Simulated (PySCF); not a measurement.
# Solver options tried on HI

The same problem is solved with other solver options, one edit a run.

Program: PySCF 2.14.0. Level of theory: method and basis as typed in the scripts. These are calculated values, not measurements.

6 further runs of the same task are left out: 2 for a known fault of the program, 4 that didn't finish.

## 1. Where the work starts

HI: 2 atoms, charge 0, spin multiplicity 1.

Bond lengths: H1–I2 1.630 Å.

## 2. Base script

Contents of input.py:

```python
from pyscf import gto, scf, mp

mol = gto.M(
    atom='H 0 0 0; I 0 0 1.63',
    basis='def2-svp',
    ecp={'I': 'def2-svp'},
    charge=0,
    spin=0,
    symmetry=True,
    verbose=4,
)
mf = scf.UHF(mol)
mf.kernel()
mp.MP2(mf, frozen=4).kernel()
mf.dip_moment()
print('orbital energies (hartree):', [e[max(0, n-3):n+3].round(4) for e, n in zip(mf.mo_energy, mol.nelec)])
```

Started as:

```bash
OMP_NUM_THREADS=1 python input.py
```

The log of this run is left out.

It gives: E(SCF) = -297.231241 Eh, 11 cycles, E(MP2) − E(SCF) = -0.12859 Eh, μ = 0.66 D (of the SCF density).

The bond length is a typed value, not an optimised one.

## 3. Initial guess sap

Run 1 changes initial guess: minao → sap.

Changes to input.py since step 2:

```diff
@@ -12,2 +12,3 @@
 mf = scf.UHF(mol)
+mf.init_guess = 'sap'
 mf.kernel()
```

Started as:

```bash
OMP_NUM_THREADS=1 python input.py
```

The program printed, shortened:

```text
[lines on the frontier levels of each cycle are left out]
PySCF version 2.14.0

[INPUT] verbose = 4
[INPUT] num. atoms = 2
[INPUT] num. electrons = 26
[INPUT] charge = 0
[INPUT] spin (= nelec alpha-beta = 2S) = 0
[INPUT] symmetry True subgroup None
[INPUT] Mole.unit = angstrom
[INPUT] Symbol           X                Y                Z      unit          X                Y                Z       unit  Magmom
[INPUT]  1 H      0.000000000000   0.000000000000   0.000000000000 AA    0.000000000000   0.000000000000   0.000000000000 Bohr   0.0
[INPUT]  2 I      0.000000000000   0.000000000000   1.630000000000 AA    0.000000000000   0.000000000000   3.080253583041 Bohr   0.0

nuclear repulsion = 8.11621489141104
point group symmetry = Coov
symmetry origin: [0.         0.         3.02321185]
symmetry axis x: [1. 0. 0.]
symmetry axis y: [0. 1. 0.]
symmetry axis z: [0. 0. 1.]
num. orbitals of irrep A1 = 13
num. orbitals of irrep E1x = 7
num. orbitals of irrep E1y = 7
num. orbitals of irrep E2x = 2
num. orbitals of irrep E2y = 2
number of shells = 13
number of NR pGTOs = 68
number of NR cGTOs = 31
basis = def2-svp
ecp = {'I': 'def2-svp'}

******** <class 'pyscf.scf.uhf_symm.SymAdaptedUHF'> ********
method = SymAdaptedUHF
initial guess = sap
damping factor = 0
level_shift factor = 0
DIIS = <class 'pyscf.scf.diis.CDIIS'>
diis_start_cycle = 1
diis_space = 8
diis_damp = 0
SCF conv_tol = 1e-09
SCF conv_tol_grad = None
SCF max_cycles = 50
direct_scf = True
direct_scf_tol = 1e-13
number electrons alpha = 13  beta = 13
Freeze 0 electrons in irreps []
    26 free electrons in irreps A1 E1x E1y E2x E2y
Set gradient conv threshold to 3.16228e-05
Initial guess from superposition of atomic potentials (doi:10.1021/acs.jctc.8b01089)
This is the Gaussian fit version as described in doi:10.1063/5.0004046.
Found SAP basis sapgrasplarge

WARN: SAP basis coefficients must be equal or closeto total electronic charge: -54.0 !≃ 26
Check fails with value 28.0

init E= -108.151614859367
cycle= 1 E= -287.537294395986  delta_E= -179  |g|= 10.5  |ddm|= 23.9
cycle= 2 E= -295.245328800239  delta_E= -7.71  |g|= 2.23  |ddm|= 8.75
cycle= 3 E= -296.856704722806  delta_E= -1.61  |g|= 0.789  |ddm|= 4.14
cycle= 4 E= -297.220983888608  delta_E= -0.364  |g|= 0.107  |ddm|=  1.1
cycle= 5 E= -297.2306451141  delta_E= -0.00966  |g|= 0.0251  |ddm|= 0.19
cycle= 6 E= -297.231213379828  delta_E= -0.000568  |g|= 0.00452  |ddm|= 0.041
cycle= 7 E= -297.231237423467  delta_E= -2.4e-05  |g|= 0.00117  |ddm|= 0.00853
cycle= 8 E= -297.231240193257  delta_E= -2.77e-06  |g|= 0.000542  |ddm|= 0.00317
cycle= 9 E= -297.231241043449  delta_E= -8.5e-07  |g|= 0.000276  |ddm|= 0.00179
cycle= 10 E= -297.231241362541  delta_E= -3.19e-07  |g|= 0.000132  |ddm|= 0.00128
cycle= 11 E= -297.231241449749  delta_E= -8.72e-08  |g|= 3.72e-05  |ddm|= 0.000901
cycle= 12 E= -297.231241454993  delta_E= -5.24e-09  |g|= 7.1e-06  |ddm|= 0.000228
cycle= 13 E= -297.231241455125  delta_E= -1.32e-10  |g|= 8.8e-07  |ddm|= 3.74e-05
Extra cycle  E= -297.231241455127  delta_E= -1.02e-12  |g|= 3.83e-07  |ddm|= 2.5e-06
converged SCF energy = -297.231241455127  <S^2> = 1.8687274e-12  2S+1 = 1

******** <class 'pyscf.mp.ump2.UMP2'> ********
nocc = (np.int64(9), np.int64(9)), nmo = (27, 27)
frozen orbitals 4
E(UMP2) = -297.359836232735  E_corr = -0.128594777608456
E(SCS-UMP2) = -297.355246718293  E_corr = -0.124005263166762
E_corr(same-spin) = -0.0349713114962131
E_corr(oppo-spin) = -0.0936234661122426
Dipole moment(X, Y, Z, Debye):  0.00000,  0.00000, -0.66342
orbital energies (hartree): [array([-0.5283, -0.3841, -0.3841,  0.0946,  0.405 ,  0.4735]), array([-0.5283, -0.3841, -0.3841,  0.0946,  0.405 ,  0.4735])]
```

Run time: 0.7 s. Hardware: 1 thread of Arm Neoverse V2, shared host.

Result: E(SCF) = -297.231241 Eh (no change), 13 cycles, E(MP2) − E(SCF) = -0.12859 Eh, μ = 0.66 D (of the SCF density).

## 4. Point-group symmetry off

Run 2 changes point-group symmetry: on → off.

Changes to input.py since step 2:

```diff
@@ -8,3 +8,2 @@
     spin=0,
-    symmetry=True,
     verbose=4,
```

Started as:

```bash
OMP_NUM_THREADS=1 python input.py
```

The program printed:

```text
[... 7 set-up lines left out, the same as in an earlier log ...]
[INPUT] symmetry False subgroup None
[... 12 set-up lines left out, the same as in an earlier log ...]
******** <class 'pyscf.scf.uhf.UHF'> ********
method = UHF
initial guess = minao
[... 13 set-up lines left out, the same as in an earlier log ...]
init E= -265.169405422833
[... the frontier-level lines of each cycle are left out ...]
cycle= 1 E= -296.370759174702  delta_E= -31.2  |g|= 1.47  |ddm|= 5.15
cycle= 2 E= -297.141408372627  delta_E= -0.771  |g|= 0.546  |ddm|= 2.97
cycle= 3 E= -297.230663077684  delta_E= -0.0893  |g|= 0.0254  |ddm|= 0.619
cycle= 4 E= -297.231193620436  delta_E= -0.000531  |g|= 0.0065  |ddm|= 0.0382
cycle= 5 E= -297.231237305996  delta_E= -4.37e-05  |g|= 0.00177  |ddm|= 0.0106
cycle= 6 E= -297.231241211703  delta_E= -3.91e-06  |g|= 0.000349  |ddm|= 0.00294
cycle= 7 E= -297.231241428374  delta_E= -2.17e-07  |g|= 7.75e-05  |ddm|= 0.00113
cycle= 8 E= -297.231241442479  delta_E= -1.41e-08  |g|= 4.73e-05  |ddm|= 0.000225
cycle= 9 E= -297.23124145133  delta_E= -8.85e-09  |g|= 2.59e-05  |ddm|= 0.000191
cycle= 10 E= -297.231241455108  delta_E= -3.78e-09  |g|= 2.41e-06  |ddm|= 0.000219
cycle= 11 E= -297.231241455125  delta_E= -1.67e-11  |g|= 8.56e-07  |ddm|= 1.21e-05
Extra cycle  E= -297.231241455126  delta_E= -1.14e-12  |g|= 4.53e-07  |ddm|= 1.68e-06
converged SCF energy = -297.231241455126  <S^2> = 4.7961635e-12  2S+1 = 1

******** <class 'pyscf.mp.ump2.UMP2'> ********
nocc = (np.int64(9), np.int64(9)), nmo = (27, 27)
frozen orbitals 4
E(UMP2) = -297.35983623574  E_corr = -0.128594780614116
E(SCS-UMP2) = -297.355246720817  E_corr = -0.124005265691219
E_corr(same-spin) = -0.0349713127450616
E_corr(oppo-spin) = -0.0936234678690541
Dipole moment(X, Y, Z, Debye):  0.00000, -0.00000, -0.66342
orbital energies (hartree): [array([-0.5283, -0.3841, -0.3841,  0.0946,  0.405 ,  0.4735]), array([-0.5283, -0.3841, -0.3841,  0.0946,  0.405 ,  0.4735])]
```

Wall time 0.68 s (1 thread of Arm Neoverse V2, shared host).

Outcome: E(SCF) = -297.231241 Eh (no change), 11 cycles, E(MP2) − E(SCF) = -0.12859 Eh, μ = 0.66 D (of the SCF density).

## 5. Smearing width 0.005 hartree

Run 3 changes smearing width: none → 0.005 hartree; step after the SCF: mp2 → none.

Changes to input.py since step 2:

```diff
@@ -1,2 +1,2 @@
-from pyscf import gto, scf, mp
+from pyscf import gto, scf
 
@@ -12,4 +12,4 @@
 mf = scf.UHF(mol)
+mf = scf.addons.smearing_(mf, sigma=0.005, method='fermi')
 mf.kernel()
-mp.MP2(mf, frozen=4).kernel()
 mf.dip_moment()
```

Started as:

```bash
OMP_NUM_THREADS=1 python input.py
```

The program printed:

```text
[... 30 set-up lines left out, the same as in an earlier log ...]
******** <class 'pyscf.scf.smearing.SmearingSymAdaptedUHF'> ********
method = SmearingSymAdaptedUHF
[... 16 set-up lines left out, the same as in an earlier log ...]
init E= -265.169405422833
    sigma = 0.005  Optimized mu = -0.974842235947  entropy = -0
    Total E(T) = -296.370759174702  Free energy = -296.370759174702  E0 = -296.370759174702
cycle= 1 E= -296.370759174702  delta_E= -31.2  |g|= 1.98  |ddm|= 5.15
    sigma = 0.005  Optimized mu = -0.00198842474391  entropy = 7.9310255599e-11
    Total E(T) = -297.141408372626  Free energy = -297.141408372627  E0 = -297.141408372627
cycle= 2 E= -297.141408372626  delta_E= -0.771  |g|= 0.883  |ddm|= 2.97
    sigma = 0.005  Optimized mu = -0.145837987526  entropy = -0
    Total E(T) = -297.230663077684  Free energy = -297.230663077684  E0 = -297.230663077684
cycle= 3 E= -297.230663077684  delta_E= -0.0893  |g|= 0.0453  |ddm|= 0.619
    sigma = 0.005  Optimized mu = -0.151018818996  entropy = -0
    Total E(T) = -297.231193620436  Free energy = -297.231193620436  E0 = -297.231193620436
cycle= 4 E= -297.231193620436  delta_E= -0.000531  |g|= 0.0117  |ddm|= 0.0382
    sigma = 0.005  Optimized mu = -0.151841172253  entropy = -0
    Total E(T) = -297.231237305996  Free energy = -297.231237305996  E0 = -297.231237305996
cycle= 5 E= -297.231237305996  delta_E= -4.37e-05  |g|= 0.0039  |ddm|= 0.0106
    sigma = 0.005  Optimized mu = -0.151920411995  entropy = -0
    Total E(T) = -297.231241211702  Free energy = -297.231241211702  E0 = -297.231241211702
cycle= 6 E= -297.231241211702  delta_E= -3.91e-06  |g|= 0.000482  |ddm|= 0.00294
    sigma = 0.005  Optimized mu = -0.151851934834  entropy = -0
    Total E(T) = -297.231241428374  Free energy = -297.231241428374  E0 = -297.231241428374
cycle= 7 E= -297.231241428374  delta_E= -2.17e-07  |g|= 8.93e-05  |ddm|= 0.00113
    sigma = 0.005  Optimized mu = -0.151885616849  entropy = -0
    Total E(T) = -297.231241442479  Free energy = -297.231241442479  E0 = -297.231241442479
cycle= 8 E= -297.231241442479  delta_E= -1.41e-08  |g|= 5.09e-05  |ddm|= 0.000225
    sigma = 0.005  Optimized mu = -0.151877444827  entropy = -0
    Total E(T) = -297.23124145133  Free energy = -297.23124145133  E0 = -297.23124145133
cycle= 9 E= -297.23124145133  delta_E= -8.85e-09  |g|= 2.81e-05  |ddm|= 0.000191
    sigma = 0.005  Optimized mu = -0.151879176474  entropy = -0
    Total E(T) = -297.231241455108  Free energy = -297.231241455108  E0 = -297.231241455108
cycle= 10 E= -297.231241455108  delta_E= -3.78e-09  |g|= 2.54e-06  |ddm|= 0.000219
    sigma = 0.005  Optimized mu = -0.151878749949  entropy = -0
    Total E(T) = -297.231241455125  Free energy = -297.231241455125  E0 = -297.231241455125
cycle= 11 E= -297.231241455125  delta_E= -1.69e-11  |g|= 8.96e-07  |ddm|= 1.21e-05
    sigma = 0.005  Optimized mu = -0.151878853055  entropy = -0
    Total E(T) = -297.231241455126  Free energy = -297.231241455126  E0 = -297.231241455126
Extra cycle  E= -297.231241455126  delta_E= -1.02e-12  |g|= 4.73e-07  |ddm|= 1.68e-06
converged SCF energy = -297.231241455126  <S^2> = 4.8014925e-12  2S+1 = 1
Dipole moment(X, Y, Z, Debye):  0.00000,  0.00000, -0.66342
orbital energies (hartree): [array([-0.5283, -0.3841, -0.3841,  0.0946,  0.405 ,  0.4735]), array([-0.5283, -0.3841, -0.3841,  0.0946,  0.405 ,  0.4735])]
```

Wall time 0.61 s (1 thread of Arm Neoverse V2, shared host).

This run: E(SCF) = -297.231241 Eh (no change), 11 cycles, μ = 0.66 D.

The energy is that at the smeared occupations, without the entropy term.

## 6. Smearing width 0.2 hartree

Run 4 changes smearing width: none → 0.2 hartree; step after the SCF: mp2 → none.

Changes to input.py since step 2:

```diff
@@ -1,2 +1,2 @@
-from pyscf import gto, scf, mp
+from pyscf import gto, scf
 
@@ -12,4 +12,4 @@
 mf = scf.UHF(mol)
+mf = scf.addons.smearing_(mf, sigma=0.2, method='fermi')
 mf.kernel()
-mp.MP2(mf, frozen=4).kernel()
 mf.dip_moment()
```

Started as:

```bash
OMP_NUM_THREADS=1 python input.py
```

The program printed:

```text
[... 48 set-up lines left out, the same as in an earlier log ...]
init E= -265.169405422833
    sigma = 0.2  Optimized mu = -0.896117567968  entropy = 5.70478086716
    Total E(T) = -295.848393485767  Free energy = -296.989349659199  E0 = -296.418871572483
cycle= 1 E= -295.848393485767  delta_E= -30.7  |g|= 1.89  |ddm|= 5.23
    sigma = 0.2  Optimized mu = 0.0294502071081  entropy = 7.78796709048
    Total E(T) = -296.07815368456  Free energy = -297.635747102656  E0 = -296.856950393608
cycle= 2 E= -296.07815368456  delta_E= -0.23  |g|= 0.887  |ddm|= 3.68
    sigma = 0.2  Optimized mu = -0.141945995768  entropy = 7.54185722779
    Total E(T) = -296.262015188185  Free energy = -297.770386633743  E0 = -297.016200910964
cycle= 3 E= -296.262015188185  delta_E= -0.184  |g|= 0.14  |ddm|= 1.58
    sigma = 0.2  Optimized mu = -0.138683599927  entropy = 7.49938719339
    Total E(T) = -296.274154275747  Free energy = -297.774031714426  E0 = -297.024092995086
cycle= 4 E= -296.274154275747  delta_E= -0.0121  |g|= 0.0553  |ddm|= 0.174
    sigma = 0.2  Optimized mu = -0.138383509245  entropy = 7.49213318097
    Total E(T) = -296.276073942241  Free energy = -297.774500578435  E0 = -297.025287260338
cycle= 5 E= -296.276073942241  delta_E= -0.00192  |g|= 0.00252  |ddm|= 0.0488
    sigma = 0.2  Optimized mu = -0.138933699953  entropy = 7.48680329194
    Total E(T) = -296.277144228081  Free energy = -297.774504886469  E0 = -297.025824557275
cycle= 6 E= -296.277144228081  delta_E= -0.00107  |g|= 0.000421  |ddm|= 0.0065
    sigma = 0.2  Optimized mu = -0.138835548571  entropy = 7.4866726433
    Total E(T) = -296.277170489705  Free energy = -297.774505018364  E0 = -297.025837754034
cycle= 7 E= -296.277170489705  delta_E= -2.63e-05  |g|= 8.29e-05  |ddm|= 0.000714
    sigma = 0.2  Optimized mu = -0.138835297336  entropy = 7.48662974405
    Total E(T) = -296.277179079071  Free energy = -297.774505027881  E0 = -297.025842053476
cycle= 8 E= -296.277179079071  delta_E= -8.59e-06  |g|= 3.2e-05  |ddm|= 0.000183
    sigma = 0.2  Optimized mu = -0.138833861343  entropy = 7.48661244275
    Total E(T) = -296.277182541382  Free energy = -297.774505029931  E0 = -297.025843785657
cycle= 9 E= -296.277182541382  delta_E= -3.46e-06  |g|= 9.16e-06  |ddm|= 8.95e-05
    sigma = 0.2  Optimized mu = -0.1388348456  entropy = 7.48662253108
    Total E(T) = -296.277180523824  Free energy = -297.77450503004  E0 = -297.025842776932
cycle= 10 E= -296.277180523824  delta_E= 2.02e-06  |g|= 1.25e-06  |ddm|= 2.39e-05
    sigma = 0.2  Optimized mu = -0.138834703807  entropy = 7.48662311154
    Total E(T) = -296.277180407733  Free energy = -297.774505030041  E0 = -297.025842718887
cycle= 11 E= -296.277180407733  delta_E= 1.16e-07  |g|= 3.41e-07  |ddm|= 3.53e-06
    sigma = 0.2  Optimized mu = -0.138834736009  entropy = 7.48662310701
    Total E(T) = -296.277180408639  Free energy = -297.774505030041  E0 = -297.02584271934
cycle= 12 E= -296.277180408639  delta_E= -9.06e-10  |g|= 5.88e-08  |ddm|= 1.14e-06
    sigma = 0.2  Optimized mu = -0.138834728121  entropy = 7.48662306579
    Total E(T) = -296.277180416883  Free energy = -297.774505030041  E0 = -297.025842723462
Extra cycle  E= -296.277180416883  delta_E= -8.24e-09  |g|= 2.46e-08  |ddm|= 1.05e-07
converged SCF energy = -296.277180416883  <S^2> = 3.5527137e-15  2S+1 = 1
Dipole moment(X, Y, Z, Debye):  0.00000,  0.00000,  0.78021
orbital energies (hartree): [array([-0.5102, -0.3477, -0.3477,  0.01  ,  0.3608,  0.4402]), array([-0.5102, -0.3477, -0.3477,  0.01  ,  0.3608,  0.4402])]
```

Wall time 0.61 s (1 thread of Arm Neoverse V2, shared host).

The smearing width (0.2 hartree) was meant as a poor choice, so the numbers below may not describe HI as the base run means it. Outcome: E(SCF) = -296.277180 Eh, 12 cycles, μ = 0.78 D (reversed against the base).

The energy is that at the smeared occupations, without the entropy term.

## 7. All runs together

```tsv
run	E(SCF) (hartree)	from base (eV)	cycles	gap (eV)	SCF dipole (D)	after the SCF
base	-297.231241	0	11	13.03	0.66	MP2 correlation -3.499 eV, core frozen
initial guess sap	-297.231241	0.0000	13	13.03	0.66	MP2 correlation -3.499 eV, core frozen
point-group symmetry off	-297.231241	0.0000	11	13.03	0.66	MP2 correlation -3.499 eV, core frozen
smearing width 0.005 hartree	-297.231241	0.0000	11	n/a	0.66	n/a
smearing width 0.2 hartree (poor choice)	-296.277180	not comparable	12	n/a	0.78	n/a
```

Wall time on 1 thread of Arm Neoverse V2, shared host, start-up included: base 0.74 s; initial guess sap 0.7 s; point-group symmetry off 0.68 s; smearing width 0.005 hartree 0.61 s; smearing width 0.2 hartree (poor choice) 0.61 s.

Distance from each run's final energy (log10 hartree) by cycle:

```tsv
run	cycle 1	cycle 2	cycle 3	cycle 5	cycle 8	cycle 12
base	-0.1	-1.0	-3.2	-5.4	-7.9	done
initial guess sap	1.0	0.3	-0.4	-3.2	-5.9	-9.9
point-group symmetry off	-0.1	-1.0	-3.2	-5.4	-7.9	done
smearing width 0.005 hartree	-0.1	-1.0	-3.2	-5.4	-7.9	done
smearing width 0.2 hartree (poor choice)	-0.4	-0.7	-1.8	-3.0	-5.9	-8.1
```

**Reading.** No change of the SCF energy comes from initial guess sap or point-group symmetry off or smearing width 0.005 hartree. Rows marked «poor choice» come from settings spoiled on purpose.
